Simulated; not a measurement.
# CsW3: from a guess to a relaxed structure

The task: take a trial cell of CsW3 to zero force and stress.

Method: DFT PBE, scalar-relativistic, plane waves, PAW.

3 further runs of the same task are left out: 2 that didn't finish, 1 set aside as unsound or not needed.

## Step 1: Starting point

The structure is cubic, space group Fm-3m (No. 225). Conventional cell: a = 7.424 Å, b = 7.424 Å, c = 7.424 Å, α = 90.00°, β = 90.00°, γ = 90.00°. Cs (site symmetry m-3m) has 8 W at 3.21 Å as nearest neighbours. Around W (site symmetry -43m) lie 4 Cs at 3.21 Å and 4 W at 3.21 Å. W (site symmetry m-3m) is surrounded by 8 W at 3.21 Å.

Coordinates:

```cif
data_structure
_symmetry_space_group_name_H-M 'Fm-3m'
_symmetry_Int_Tables_number 225
_cell_length_a 7.4237
_cell_length_b 7.4237
_cell_length_c 7.4237
_cell_angle_alpha 90.000
_cell_angle_beta 90.000
_cell_angle_gamma 90.000
_cell_volume 409.13
loop_
_atom_site_label
_atom_site_type_symbol
_atom_site_symmetry_multiplicity
_atom_site_Wyckoff_symbol
_atom_site_fract_x
_atom_site_fract_y
_atom_site_fract_z
_atom_site_occupancy
Cs1 Cs 4 a 0.00000 0.00000 0.00000 1
W1 W 8 c 0.25000 0.75000 0.75000 1
W2 W 4 b 0.50000 0.00000 0.00000 1
```

A structure generator made this guess: species swapped into a database cell of HfCu3 (Fm-3m, No. 225), with Cs on the Hf sites and W on the Cu sites. Lengths come from tabulated atomic sizes and are only a guess.

## Step 2: The guess as it stands, on a coarse mesh

The input, input.yaml:

```yaml
crystal:
  lattice:
    - [0.0, 3.71183805, 3.71183805]
    - [3.71183805, 0.0, 3.71183805]
    - [3.71183805, 3.71183805, 0.0]
  atoms:
    - { symbol: Cs, position: [0.0, 0.0, 0.0] }
    - { symbol: W, position: [0.25, 0.25, 0.25] }
    - { symbol: W, position: [0.75, 0.75, 0.75] }
    - { symbol: W, position: [0.5, 0.5, 0.5] }
basis:
  ecutwfc: 420
kpoints:
  mp_grid: { grid: [4, 4, 4] }
hamiltonian:
  xc: pbe
scf:
  occupations: { method: gaussian, width: 0.1 }
  lower_state_search: "off"
output:
  forces: true
  stress: true
  eigenvalues: true
```

Started as:

```console
$ dft run input.yaml --threads 1 --pin off --max-ram 2048MiB --backend cpu --events-out ev --progress --plain --runs-dir out
```

The log of the run, cut to the lines that bear on the results:

```text
Warning: RAYON_NUM_THREADS=1 ignored (pool sized by the plan → 1); use --threads N
[...]
Pseudopotentials: kind: paw
Pseudopotential: Cs, paw, valence charge 9, recommended cutoff 420 eV (normal), Cs.paw
Pseudopotential: W, paw, valence charge 14, recommended cutoff 420 eV (normal), W.paw
Functional definition: PBE
[...]
Crystal: 4 atoms, lattice volume = 102.281 Å³
Basis set: ecut = 420 eV, 1989 PW (Γ), exchange–correlation on 72×72×72 points (8 copies of the dense FFT grid, shifted against one another)
Bands: 31, of which v1, the nominal top of the filled ones, is band 26 counted from 1 (25 counted from 0)
Symmetry: 48 space group operations
Space group: Fm-3m (ITA 225), of the structure as read, at distance tolerance 4.7e-5 Å
k-points: 8 of 64
[...]
SCF iter   1: F=—  HF=-36814.187058 eV  |F-HF|=—  |Δ(HF+E_count)|=         —  Δρ=6.61e-3  dr2=3.82e-2  ethr=1.77e-3  ⟨swp⟩=5.2  Hψ=1020  notcnv=0
[...]
SCF iter   6: F=-36814.181178 eV  HF=-36814.181178 eV  |F-HF|=2.24e-8  |Δ(HF+E_count)|=   5.78e-8  Δρ=9.26e-6  dr2=9.05e-8  ethr=1.96e-10  ⟨swp⟩=6.2  Hψ=1106  notcnv=0
[...]
SCF converged after 6 iterations
Free energy (F): -36814.181178 eV
[...]
E sigma→0 (E₀):  -36814.174926 eV
Entropy (-TS):   -0.012504 eV (-3.126 meV/atom)
Fermi energy:    12.805993 eV
[...]
--- Forces (eV/Å), atoms counted from 1 ---
  atom   1  Cs    -0.00000000     0.00000000     0.00000000
  atom   2  W      0.00000000    -0.00000000     0.00000000
  atom   3  W      0.00000000    -0.00000000    -0.00000000
  atom   4  W      0.00000000    -0.00000000     0.00000000
[...]
--- Stress (GPa, compression-positive) ---
      -23.005973       0.000000       0.000000
        0.000000     -23.005973      -0.000000
        0.000000      -0.000000     -23.005973
  P = ⅓ Tr σ = -23.0060 GPa (-230.060 kbar)
--- Band table (eV; the first three rows and the last of 8) ---
[...]
```

Wall time 1.4 s (1 thread of Arm Neoverse V2, shared host); peak memory 0.34 GiB.

Read-out: pressure -23.0 GPa, largest force 0.00 eV/Å, gap on this mesh none (metal). A guess like this is first relaxed loosely on the coarse mesh.

## Step 3: A loose first relaxation

input.yaml: that of step 2 with these lines changed.

```diff
@@ -23 +23,6 @@
   eigenvalues: true
+relax:
+  adjacent_minimum: "off"
+  f_tol: 0.04
+  max_steps: 70
+  cell: { stress_tol: 0.4 }
```

Started as:

```console
$ dft run input.yaml --threads 1 --pin off --max-ram 2048MiB --backend cpu --events-out ev --progress --plain --runs-dir out
```

The log of the run:

```text
Warning: RAYON_NUM_THREADS=1 ignored (pool sized by the plan → 1); use --threads N
Engine: dft, aarch64-unknown-linux-gnu
[... 4 set-up lines as earlier in the session ...]
  parameter kappa = 0.804
  parameter beta = 0.06672455060314922
  exchange = pbe_x(kappa = kappa, mu = beta*pi^2/3)
  correlation = pbe_c(beta = beta)
Crystal: 4 atoms, lattice volume = 102.281 Å³
Basis set: ecut = 420 eV, 1989 PW (Γ), exchange–correlation on 72×72×72 points (8 copies of the dense FFT grid, shifted against one another)
Bands: 31, of which v1, the nominal top of the filled ones, is band 26 counted from 1 (25 counted from 0)
[... 2 set-up lines as earlier in the session ...]
k-points: 8 of 64
Non-local potential: Cs, projectors of the file, l = 0: 3, l = 1: 2, l = 2: 2, l = 3: 2
Non-local potential: W, projectors of the file, l = 0: 3, l = 1: 2, l = 2: 2, l = 3: 1
PAW form: soft (Blöchl's): semilocal exchange-correlation on the pseudo side does not see the compensation charge
PAW one-centre angular grid: Cs, 194 points (default); XC on 64 Gauss nodes
PAW one-centre angular grid: W, 590 points (default); XC on 64 Gauss nodes
Initial density: superposition of atomic densities (neutral atoms: chi_scale 0, normalization atom), corrected by the library's trained network
Initial wavefunctions: pseudopotential atomic-orbital guess
Functional: x = pbe(κ = 0.804, μ = 0.2195149727645171), c = pbe(β = 0.06672455060314922)
SCF iter   1: F=—  HF=-36814.187058 eV  |F-HF|=—  |Δ(HF+E_count)|=         —  Δρ=6.61e-3  dr2=3.82e-2  ethr=1.77e-3  ⟨swp⟩=5.2  Hψ=1020  notcnv=0
preconditioner: auto → Kerker (q_TF=auto, 2.430 Å⁻¹)  [metal: Δε(μ)=0.023 eV  Ē_g=4.376 eV  σ=0.100 eV  W_gap=0.13  n_scr=26 (ndim 8)  ℏωp=18.4 eV  f_vac=0.000  D(μ)=2.52/eV (n_scr^D=14)]
SCF iter   2: F=—  HF=-36814.182532 eV  |F-HF|=—  |Δ(HF+E_count)|=   4.53e-3  Δρ=3.69e-3  dr2=1.10e-2  ethr=7.50e-5  ⟨swp⟩=1.0  Hψ=312  notcnv=0
SCF iter   3: F=—  HF=-36814.181167 eV  |F-HF|=—  |Δ(HF+E_count)|=   1.37e-3  Δρ=4.94e-4  dr2=1.91e-4  ethr=2.15e-5  ⟨swp⟩=2.0  Hψ=321  notcnv=0
SCF iter   4: F=—  HF=-36814.181179 eV  |F-HF|=—  |Δ(HF+E_count)|=   1.14e-5  Δρ=1.23e-4  dr2=2.51e-5  ethr=3.74e-7  ⟨swp⟩=2.8  Hψ=474  notcnv=0
SCF iter   5: F=—  HF=-36814.181178 eV  |F-HF|=—  |Δ(HF+E_count)|=   8.15e-7  Δρ=3.55e-5  dr2=1.70e-6  ethr=4.92e-8  ⟨swp⟩=2.0  Hψ=307  notcnv=0
SCF iter   6: F=-36814.181178 eV  HF=-36814.181178 eV  |F-HF|=2.25e-8  |Δ(HF+E_count)|=   5.78e-8  Δρ=9.26e-6  dr2=9.06e-8  ethr=1.96e-10  ⟨swp⟩=6.4  Hψ=1124  notcnv=0
SCF 1 converged in 6 iterations: F = -36814.181178 eV  dr2 = 9.06e-8
relax step   1: F+E_penalty+E_count = -36814.18117765 eV  Δ(F+E_penalty+E_count) = +0.000e0 eV  max|allowed force component| = 2.544e-17 eV/Å  Δτ_max = 0.0000 Å  P = -23.006 GPa  Ω = 102.281 Å³  (6 SCF iters, dr2 threshold 1.00e-7 eV, accepted)
Crystal: 4 atoms, lattice volume = 88.040 Å³
Basis set: ecut = 420 eV, 1759 PW (Γ), exchange–correlation on 72×72×72 points (8 copies of the dense FFT grid, shifted against one another)
Initial density: handed on by an earlier stage of this run
Initial wavefunctions: those handed on with the density
iter 1 solved again at ethr=1.72e-4 eV; its pass at ethr=3.10e-3 eV (dr2=8.79e-2 eV) is discarded
SCF iter   1: F=—  HF=-36816.032019 eV  |F-HF|=—  |Δ(HF+E_count)|=         —  Δρ=7.94e-3  dr2=8.79e-2  ethr=1.72e-4  ⟨swp⟩=1.0  Hψ=1298  notcnv=0
preconditioner: auto → Kerker (q_TF=auto, 2.491 Å⁻¹)  [metal: Δε(μ)=0.088 eV  Ē_g=4.866 eV  σ=0.100 eV  W_gap=0.47  n_scr=14 (ndim 8)  ℏωp=19.8 eV  f_vac=0.000  D(μ)=2.78/eV (n_scr^D=14)]
SCF iter   2: F=—  HF=-36816.017638 eV  |F-HF|=—  |Δ(HF+E_count)|=   1.44e-2  Δρ=4.88e-3  dr2=3.55e-2  ethr=1.72e-4  ⟨swp⟩=1.0  Hψ=248  notcnv=0
SCF iter   3: F=—  HF=-36816.006254 eV  |F-HF|=—  |Δ(HF+E_count)|=   1.14e-2  Δρ=6.87e-4  dr2=6.57e-4  ethr=6.96e-5  ⟨swp⟩=2.0  Hψ=355  notcnv=0
SCF iter   4: F=—  HF=-36816.006075 eV  |F-HF|=—  |Δ(HF+E_count)|=   1.79e-4  Δρ=1.66e-4  dr2=2.45e-5  ethr=1.29e-6  ⟨swp⟩=2.0  Hψ=359  notcnv=0
SCF iter   5: F=—  HF=-36816.006070 eV  |F-HF|=—  |Δ(HF+E_count)|=   5.18e-6  Δρ=3.52e-5  dr2=1.12e-6  ethr=4.80e-8  ⟨swp⟩=2.0  Hψ=338  notcnv=0
SCF iter   6: F=-36816.006069 eV  HF=-36816.006069 eV  |F-HF|=3.29e-9  |Δ(HF+E_count)|=   5.47e-8  Δρ=6.20e-6  dr2=2.33e-8  ethr=7.84e-10  ⟨swp⟩=5.4  Hψ=968  notcnv=0
SCF 2 converged in 6 iterations: F = -36816.006069 eV  dr2 = 2.33e-8
relax step   2: F+E_penalty+E_count = -36816.00606948 eV  Δ(F+E_penalty+E_count) = -1.825e0 eV  max|allowed force component| = 9.252e-17 eV/Å  Δτ_max = 0.0000 Å  P = -16.664 GPa  Ω = 88.040 Å³  energy of the carried Pulay correction = +2.148e-3 eV  (6 SCF iters, dr2 threshold 4.00e-7 eV, accepted)
Crystal: 4 atoms, lattice volume = 75.186 Å³
Basis set: ecut = 420 eV, 1459 PW (Γ), exchange–correlation on 72×72×72 points (8 copies of the dense FFT grid, shifted against one another)
iter 1 solved again at ethr=2.69e-4 eV; its pass at ethr=3.10e-3 eV (dr2=1.37e-1 eV) is discarded
SCF iter   1: F=—  HF=-36816.807266 eV  |F-HF|=—  |Δ(HF+E_count)|=         —  Δρ=1.01e-2  dr2=1.37e-1  ethr=2.69e-4  ⟨swp⟩=1.0  Hψ=1351  notcnv=0
preconditioner: auto → Kerker (q_TF=auto, 2.557 Å⁻¹)  [metal: Δε(μ)=0.100 eV  Ē_g=6.867 eV  σ=0.100 eV  W_gap=0.48  n_scr=14 (ndim 8)  ℏωp=22.3 eV  f_vac=0.000  D(μ)=1.89/eV (n_scr^D=14)]
SCF iter   2: F=—  HF=-36816.782039 eV  |F-HF|=—  |Δ(HF+E_count)|=   2.52e-2  Δρ=6.26e-3  dr2=5.71e-2  ethr=2.68e-4  ⟨swp⟩=1.2  Hψ=251  notcnv=0
SCF iter   3: F=—  HF=-36816.761400 eV  |F-HF|=—  |Δ(HF+E_count)|=   2.06e-2  Δρ=9.04e-4  dr2=6.83e-4  ethr=1.12e-4  ⟨swp⟩=2.0  Hψ=356  notcnv=0
SCF iter   4: F=—  HF=-36816.761206 eV  |F-HF|=—  |Δ(HF+E_count)|=   1.94e-4  Δρ=1.80e-4  dr2=1.44e-5  ethr=1.34e-6  ⟨swp⟩=2.0  Hψ=367  notcnv=0
SCF iter   5: F=—  HF=-36816.761219 eV  |F-HF|=—  |Δ(HF+E_count)|=   1.22e-5  Δρ=2.88e-5  dr2=6.73e-7  ethr=2.82e-8  ⟨swp⟩=2.0  Hψ=276  notcnv=0
SCF iter   6: F=-36816.761219 eV  HF=-36816.761219 eV  |F-HF|=3.86e-10  |Δ(HF+E_count)|=   6.30e-8  Δρ=4.26e-6  dr2=6.78e-9  ethr=7.84e-10  ⟨swp⟩=5.5  Hψ=981  notcnv=0
the search or the solves at the SCF's close seem to have found levels that the self-consistency loop had missed (the run counts 1). By its estimate they hold under 1e-12 electrons; where the run keeps them, the occupations were computed again with them
SCF 3 converged in 6 iterations: F = -36816.761219 eV  dr2 = 6.78e-9
relax step   3: F+E_penalty+E_count = -36816.76121851 eV  Δ(F+E_penalty+E_count) = -7.551e-1 eV  max|allowed force component| = 1.018e-16 eV/Å  Δτ_max = 0.0000 Å  P = +0.822 GPa  Ω = 75.186 Å³  energy of the carried Pulay correction = +4.387e-3 eV  (6 SCF iters, dr2 threshold 4.00e-7 eV, accepted)
Crystal: 4 atoms, lattice volume = 75.706 Å³
iter 1 solved again at ethr=7.23e-7 eV; its pass at ethr=3.10e-3 eV (dr2=3.69e-4 eV) is discarded
SCF iter   1: F=—  HF=-36816.762118 eV  |F-HF|=—  |Δ(HF+E_count)|=         —  Δρ=4.90e-4  dr2=3.59e-4  ethr=7.23e-7  ⟨swp⟩=2.0  Hψ=1137  notcnv=0
preconditioner: auto → none  [insulator: Δε(μ)=0.118 eV  Ē_g=6.934 eV  σ=0.100 eV  W_gap=0.55  n_scr=14 (ndim 8)  ℏωp=22.2 eV  f_vac=0.000  D(μ)=1.76/eV (n_scr^D=14)  ε∞_Penn≈11.2]
SCF iter   2: F=—  HF=-36816.762002 eV  |F-HF|=—  |Δ(HF+E_count)|=   1.16e-4  Δρ=1.50e-4  dr2=1.76e-5  ethr=7.05e-7  ⟨swp⟩=2.0  Hψ=355  notcnv=0
SCF iter   3: F=—  HF=-36816.761998 eV  |F-HF|=—  |Δ(HF+E_count)|=   4.20e-6  Δρ=5.12e-5  dr2=1.21e-6  ethr=3.45e-8  ⟨swp⟩=2.1  Hψ=335  notcnv=0
iter 4 did not close the SCF: its close was put off for the readings that it lacked (scf_convergence_deferred on its scf_iter line)
SCF iter   4: F=-36816.761998 eV  HF=-36816.761998 eV  |F-HF|=3.15e-9  |Δ(HF+E_count)|=   1.84e-7  Δρ=9.15e-6  dr2=2.98e-8  ethr=2.37e-9  ⟨swp⟩=2.1  Hψ=357  notcnv=0
iter 5 did not close the SCF: its close was put off for the readings that it lacked (scf_convergence_deferred on its scf_iter line)
SCF iter   5: F=-36816.761998 eV  HF=-36816.761998 eV  |F-HF|=2.18e-11  |Δ(HF+E_count)|=   3.81e-9  Δρ=1.65e-6  dr2=8.33e-10  ethr=5.85e-11  ⟨swp⟩=2.0  Hψ=416  notcnv=0
SCF iter   6: F=-36816.761998 eV  HF=-36816.761998 eV  |F-HF|=2.18e-11  |Δ(HF+E_count)|=  2.18e-10  Δρ=2.91e-7  dr2=1.93e-11  ethr=1.63e-12  ⟨swp⟩=1.0  Hψ=733  notcnv=0
SCF 4 converged in 6 iterations: F = -36816.761998 eV  dr2 = 1.93e-11
relax step   4: F+E_penalty+E_count = -36816.76199791 eV  Δ(F+E_penalty+E_count) = -7.794e-4 eV  max|allowed force component| = 1.156e-16 eV/Å  Δτ_max = 0.0000 Å  P = -0.275 GPa  Ω = 75.706 Å³  energy of the carried Pulay correction = +4.290e-3 eV  (6 SCF iters, dr2 threshold 4.00e-7 eV, accepted)
Basis set: ecut = 420 eV, 1459 PW (Γ), exchange–correlation on 64×64×64 points (8 copies of the dense FFT grid, shifted against one another)
Initial wavefunctions: pseudopotential atomic-orbital guess (no wavefunctions were taken with the density)
iter 1 solved again at ethr=1.04e-7 eV; its pass at ethr=3.10e-3 eV (dr2=5.28e-5 eV) is discarded
SCF iter   1: F=—  HF=-36816.759070 eV  |F-HF|=—  |Δ(HF+E_count)|=         —  Δρ=4.04e-4  dr2=1.60e-5  ethr=1.04e-7  ⟨swp⟩=3.1  Hψ=1686  notcnv=0
preconditioner: auto → none  [insulator: Δε(μ)=0.117 eV  Ē_g=6.928 eV  σ=0.100 eV  W_gap=0.55  n_scr=14 (ndim 8)  ℏωp=22.2 eV  f_vac=0.000  D(μ)=1.77/eV (n_scr^D=14)  ε∞_Penn≈11.2]
SCF iter   2: F=—  HF=-36816.759080 eV  |F-HF|=—  |Δ(HF+E_count)|=   9.89e-6  Δρ=1.98e-4  dr2=3.56e-6  ethr=3.13e-8  ⟨swp⟩=1.1  Hψ=261  notcnv=0
SCF iter   3: F=—  HF=-36816.759093 eV  |F-HF|=—  |Δ(HF+E_count)|=   1.32e-5  Δρ=1.18e-5  dr2=6.40e-8  ethr=6.98e-9  ⟨swp⟩=2.8  Hψ=447  notcnv=0
SCF iter   4: F=—  HF=-36816.759093 eV  |F-HF|=—  |Δ(HF+E_count)|=   1.22e-9  Δρ=3.18e-6  dr2=3.78e-9  ethr=1.26e-10  ⟨swp⟩=2.0  Hψ=425  notcnv=0
iter 5 did not close the SCF: its close was put off for the readings that it lacked (scf_convergence_deferred on its scf_iter line)
SCF iter   5: F=-36816.759093 eV  HF=-36816.759093 eV  |F-HF|=8.00e-11  |Δ(HF+E_count)|=  5.82e-11  Δρ=9.08e-7  dr2=2.43e-10  ethr=7.41e-12  ⟨swp⟩=2.0  Hψ=344  notcnv=0
SCF iter   6: F=-36816.759093 eV  HF=-36816.759093 eV  |F-HF|=1.46e-11  |Δ(HF+E_count)|=  7.28e-12  Δρ=1.83e-7  dr2=1.15e-11  ethr=1.00e-12  ⟨swp⟩=1.5  Hψ=734  notcnv=0
SCF 5 converged in 6 iterations: F = -36816.759093 eV  dr2 = 1.15e-11
relax step   5: F+E_penalty+E_count = -36816.75909345 eV  Δ(F+E_penalty+E_count) = +2.904e-3 eV  max|allowed force component| = 1.087e-16 eV/Å  Δτ_max = 0.0000 Å  P = -0.295 GPa  Ω = 75.706 Å³  stress off target by 2.95e-1 GPa  SCF on the basis re-selected at this cell (its energy is not comparable with the rows above)  (6 SCF iters)
basis re-selected at this cell: Δ(F+E_penalty+E_count) = +2.904e-3 eV, ΔP = -0.021 GPa vs the last step (what re-selecting the basis moved, of the pressure what is left beyond the Pulay correction that the steps carried, after the strain that the cell walked since its last selection, with what the two solves' SCF thresholds leave and, on support functions, any second-order correction that the steps lacked; it is no measure of the basis error at this ecutwfc). The dense FFT grid was sized anew with the basis: this SCF ran on 32×32×32 points, the steps before it on 36×36×36, so part of this shift can come from that change (see relax.cell in the input reference). This SCF's stress stands 2.95e-1 GPa from its target on what of the cell is left free (relax.cell.stress_tol is 4.00e-1 GPa) and its largest allowed force component is 1.09e-16 eV/Å (relax.f_tol is 4.00e-2 eV/Å): within both
SCF converged after 6 iterations
Free energy (F): -36816.759093 eV
Harris-Foulkes:  -36816.759093 eV  (|F-HF|=1.46e-11)
Internal energy: -36816.750262 eV  (E = F + TS)
E sigma→0 (E₀):  -36816.754678 eV
Entropy (-TS):   -0.008831 eV (-2.208 meV/atom)
Fermi energy:    18.648352 eV
--- Per-component energies (eV) ---
  E_band       = -323.042082
  E_kinetic    = 1491.896496
  E_local      = -2324.325111  (includes V_loc(G=0)·N_el)
  E_nonlocal   = 38.379043
  E_hartree    = 854.396959
  E_xc         = -973.517581
  E_vxc        = -841.590983  (∫ρ·V_xc dr)
  E_paw        = -30755.124651  (= ΣΔE_a)
  E_vpaw       = -396.195409  (= ΣTr[D̂ρ^β])
  E_aug_tail   = -0.000188  (compensation charges beyond the density's cutoff)
  E_ewald      = -5148.455229
  E_smearing   = -0.008831  (= −TS)
  E_closure    = 0.000000  (closes the sum)
  Σ components = -36816.759093   (vs F -36816.759093, Δ=0.00e0)
--- Forces (eV/Å), atoms counted from 1 ---
  atom   1  Cs    -0.00000000     0.00000000    -0.00000000
  atom   2  W      0.00000000    -0.00000000    -0.00000000
  atom   3  W     -0.00000000     0.00000000     0.00000000
  atom   4  W      0.00000000    -0.00000000     0.00000000
  max |Σ_I F_I| component: 4.63e-17 eV/Å
--- Stress (GPa, compression-positive) ---
       -0.295313       0.000000       0.000000
        0.000000      -0.295313       0.000000
        0.000000       0.000000      -0.295313
  P = ⅓ Tr σ = -0.2953 GPa (-2.953 kbar)
--- Band table (eV; the first three rows and the last of 8) ---
  k-point 0: bands = ["-55.2730", "-55.2287", "-55.1954", "-19.6178", "-19.6178", "-19.6178", "-19.5328", "-19.5328", "-19.5328", "-19.2534", "-19.2534", "-19.2534", "-3.5743", "8.8167", "8.8167", "8.8167", "12.5986", "14.4964", "14.4964", "16.7658", "16.7658", "16.7658", "18.7489", "18.7489", "18.7489", "19.1324", "19.1324", "19.1324", "20.7999", "20.7999", "21.2969"]
  k-point 1: bands = ["-55.2641", "-55.2303", "-55.2026", "-19.6547", "-19.6547", "-19.6520", "-19.5040", "-19.5040", "-19.4669", "-19.2918", "-19.2454", "-19.2454", "-3.5002", "8.3127", "8.8030", "8.8030", "14.1377", "15.2059", "15.2059", "15.8062", "16.5565", "16.5565", "17.5686", "18.0776", "18.0776", "19.1637", "19.1637", "20.2532", "20.6315", "20.6315", "21.5235"]
  k-point 2: bands = ["-55.2509", "-55.2342", "-55.2120", "-19.6799", "-19.6799", "-19.6366", "-19.4875", "-19.4875", "-19.4873", "-19.2933", "-19.2368", "-19.2368", "-3.4283", "8.0195", "8.7970", "8.7970", "15.4637", "15.6237", "16.1729", "16.1729", "16.5837", "16.5837", "16.9329", "17.5665", "17.5665", "18.2682", "18.2682", "18.5595", "20.5802", "20.5802", "22.0495"]
  k-point 7: bands = ["-55.2342", "-55.2342", "-55.2288", "-19.7612", "-19.6458", "-19.6458", "-19.5535", "-19.4200", "-19.4195", "-19.2760", "-19.2760", "-19.2301", "-3.3997", "8.4608", "8.4608", "8.8835", "14.1273", "15.2545", "15.2545", "16.6964", "16.7502", "17.0252", "17.0252", "18.2774", "18.4286", "18.4286", "18.6763", "18.8161", "20.8086", "20.8086", "21.2304"]
--- Relaxed structure (4 steps of the walk, 4 accepted, 1 SCFs on fresh bases) ---
  F+E_penalty+E_count = -36816.75909345 eV   max|allowed force component| = 1.087e-16 eV/Å   (the final SCF, on the basis selected at the relaxed cell)
  cell:  # Å, volume = 75.7057 Å³
    - [9.68120686250162e-34, 3.357630372010906, 3.357630372010906]
    - [3.357630372010906, -1.1846739976482244e-33, 3.357630372010906]
    - [3.357630372010906, 3.357630372010906, -8.78951675674489e-34]
  atoms:
    - { symbol: Cs, position: [3.7183386824904042e-34, -3.6301727596078248e-34, -2.5015813866166423e-34] }
    - { symbol: W, position: [0.25, 0.25, 0.25] }
    - { symbol: W, position: [0.75, 0.75, 0.75] }
    - { symbol: W, position: [0.5, 0.5, 0.5] }
```

It took 7.1 s on 1 thread of Arm Neoverse V2, shared host; peak memory 0.36 GiB.

Step by step:

```csv
step,E - E(step 1) (eV/cell),largest force component (eV/Å),pressure (GPa),volume (Å³)
1,0.0000,0.0000,-23.01,102.28
2,-1.8249,0.0000,-16.66,88.04
3,-2.5800,0.0000,0.82,75.19
4,-2.5808,0.0000,-0.27,75.71
5,-2.5779,0.0000,-0.30,75.71
```

Step 1 is the start. Step 5 repeats the geometry before it on a plane-wave basis chosen anew for that cell, so its energy need not be comparable with the rows above.

Lengths and angles in the start's conventional setting:

|  | before | after | change |
| --- | --- | --- | --- |
| a (Å) | 7.424 | 6.715 | -9.5 % |
| b (Å) | 7.424 | 6.715 | -9.5 % |
| c (Å) | 7.424 | 6.715 | -9.5 % |
| volume (Å³/atom) | 25.57 | 18.93 | -26.0 % |
| shortest distance (Å) | 3.215 | 2.908 | -9.5 % |
| space group (0.01 Å) | Fm-3m | Fm-3m | same |

The run keeps the 48 symmetry operations of the start, so it could not have lowered the symmetry.

(Part 1 of 2 ends here.)
